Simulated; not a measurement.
# LaRhSi3 (I4mm): equation of state

Aim: the bulk modulus of LaRhSi3 (I4mm) from energies at several volumes around the relaxed one, with shape and atoms relaxed at each.

Method: DFT PBE, scalar-relativistic, plane waves, PAW.

## 1. The starting structure

The structure is tetragonal, space group I4mm (No. 107). The conventional cell has a = 4.283 Å, b = 4.283 Å, c = 9.895 Å, α = 90.00°, β = 90.00°, γ = 90.00°. Around La (site symmetry 4mm) lie 12 Si at 3.15 to 3.37 Å and 5 Rh at 3.39 to 3.41 Å. Around Si (site symmetry 4mm) lie 1 Rh at 2.40 Å and 4 Si at 2.60 Å and 4 La at 3.15 Å. Si (site symmetry 2mm) is surrounded by 2 Rh at 2.39 Å and 2 Si at 2.60 Å and 4 La at 3.18 to 3.37 Å. Around Rh (site symmetry 4mm) lie 5 Si at 2.39 to 2.40 Å.

Structure file:

```xyz
5
Lattice="-2.1416 2.1416 4.9476 2.1416 -2.1416 4.9476 2.1416 2.1416 -4.9476" Properties=species:S:1:pos:R:3 pbc="T T T"
La    0.0000    0.0000    9.8893
Si    0.0000    0.0000    4.0750
Si    2.1416    0.0000    2.5944
Si    0.0000    2.1416    2.5944
Rh    0.0000    0.0000    6.4756
```

This cell comes from an earlier session at PBE: 18.153 Å³/atom at 0.01 GPa, on a 14×14×14 mesh.

Volume factors to run: 0.980, 1.020, 0.960, 1.040.

## 2. Volume × 0.980

File input.yaml:

```yaml
crystal:
  lattice:
    - [-2.1272000305, 2.1272000305, 4.9144178731]
    - [2.1272000305, -2.1272000305, 4.9144178731]
    - [2.1272000305, 2.1272000305, -4.9144178731]
  atoms:
    - { symbol: La, position: [0.9993978796, 0.9993978796, 0.0] }
    - { symbol: Si, position: [0.4118109673, 0.4118109673, 0.0] }
    - { symbol: Si, position: [0.2621879375, 0.7621879375, 0.5] }
    - { symbol: Si, position: [0.7621879375, 0.2621879375, 0.5] }
    - { symbol: Rh, position: [0.6544142682, 0.6544142682, 0.0] }
basis:
  ecutwfc: 420
  ecutrho_ratio: 4
kpoints:
  mp_grid: { grid: [14, 14, 14] }
hamiltonian:
  xc: pbe
scf:
  occupations: { method: gaussian, width: 0.05 }
output:
  forces: true
  stress: true
  eigenvalues: true
relax:
  f_tol: 0.01
  max_steps: 40
  cell: { stress_tol: 0.1, fix: [volume] }
```

Started as:

```
dft run input.yaml --threads 2 --pin off --max-ram 5120MiB --backend cpu --events-out ev --progress --plain --runs-dir out
```

Further steps of the session: Scaling the volume by 1.020; At 0.960 of the relaxed volume; Scaling the volume by 1.040.

Q: Predict the outcome of this session. Wanted: V0; B0; B0′; scatter of the fit.

The runs gave:

```
          quantity           value
                V0  18.155 Å³/atom
                B0         115 GPa
               B0′             4.4
scatter of the fit  0.001 meV/atom
```

A third-order Birch–Murnaghan fit puts the minimum at 18.16 Å³/atom with a bulk modulus of 115 GPa. One per cent of compression takes about 1.2 GPa. These are values at 0 K without zero-point motion.

**Sources of the measured values.**

LaRhSi₃: measured structural, superconducting and electronic properties

These values refer to the non-centrosymmetric tetragonal phase of LaRhSi₃, space group I4mm, with the BaNiSn₃ structure. Rietveld refinement of X-ray data from a powdered, arc-melted and annealed sample gave a = 4.2694 ± 0.0003 Å and c = 9.8357 ± 0.0010 Å at room temperature [1]. Thermal expansion and zero-point motion make this cell larger than a static one, by roughly a few tenths of a percent in length.

Polycrystalline material made in the same way becomes superconducting at 2.16 ± 0.08 K in zero field, as seen in magnetic susceptibility, resistivity and specific heat [1]. The normal-state specific heat gives an electronic coefficient of 6.04 mJ/(mol K²) per formula unit [1]. The T³ term, fitted between 2.25 and 7 K, corresponds to a Debye temperature of 357 K, counting all atoms in the formula unit [1].

De Haas–van Alphen work on single crystals, quoted from earlier studies, found effective masses up to 1.6 mₑ [1].

The least direct value is the electron-phonon coupling, λ ≈ 0.5, obtained from the transition and Debye temperatures by McMillan's formula with an assumed μ* = 0.13; the source concludes that coupling is weak [1]. A λ of this size would raise the electronic coefficient about 1.5-fold above the bare band value.

Sources

[1] "Specific heat and $\mu$SR study on the noncentrosymmetric superconductor LaRhSi3" (2011, arXiv:1108.0193)

Wall-clock times with 5 atoms in the input, where recorded: PBE fixed-volume relaxation (4 runs), 61 to 66 s each; PBE single point, 88 s. They ran on 2 threads of Intel Xeon 6975P-C (Granite Rapids). The times give a sense of scale, and aren't a controlled comparison. The hosts were shared with other jobs. The program was a development build.
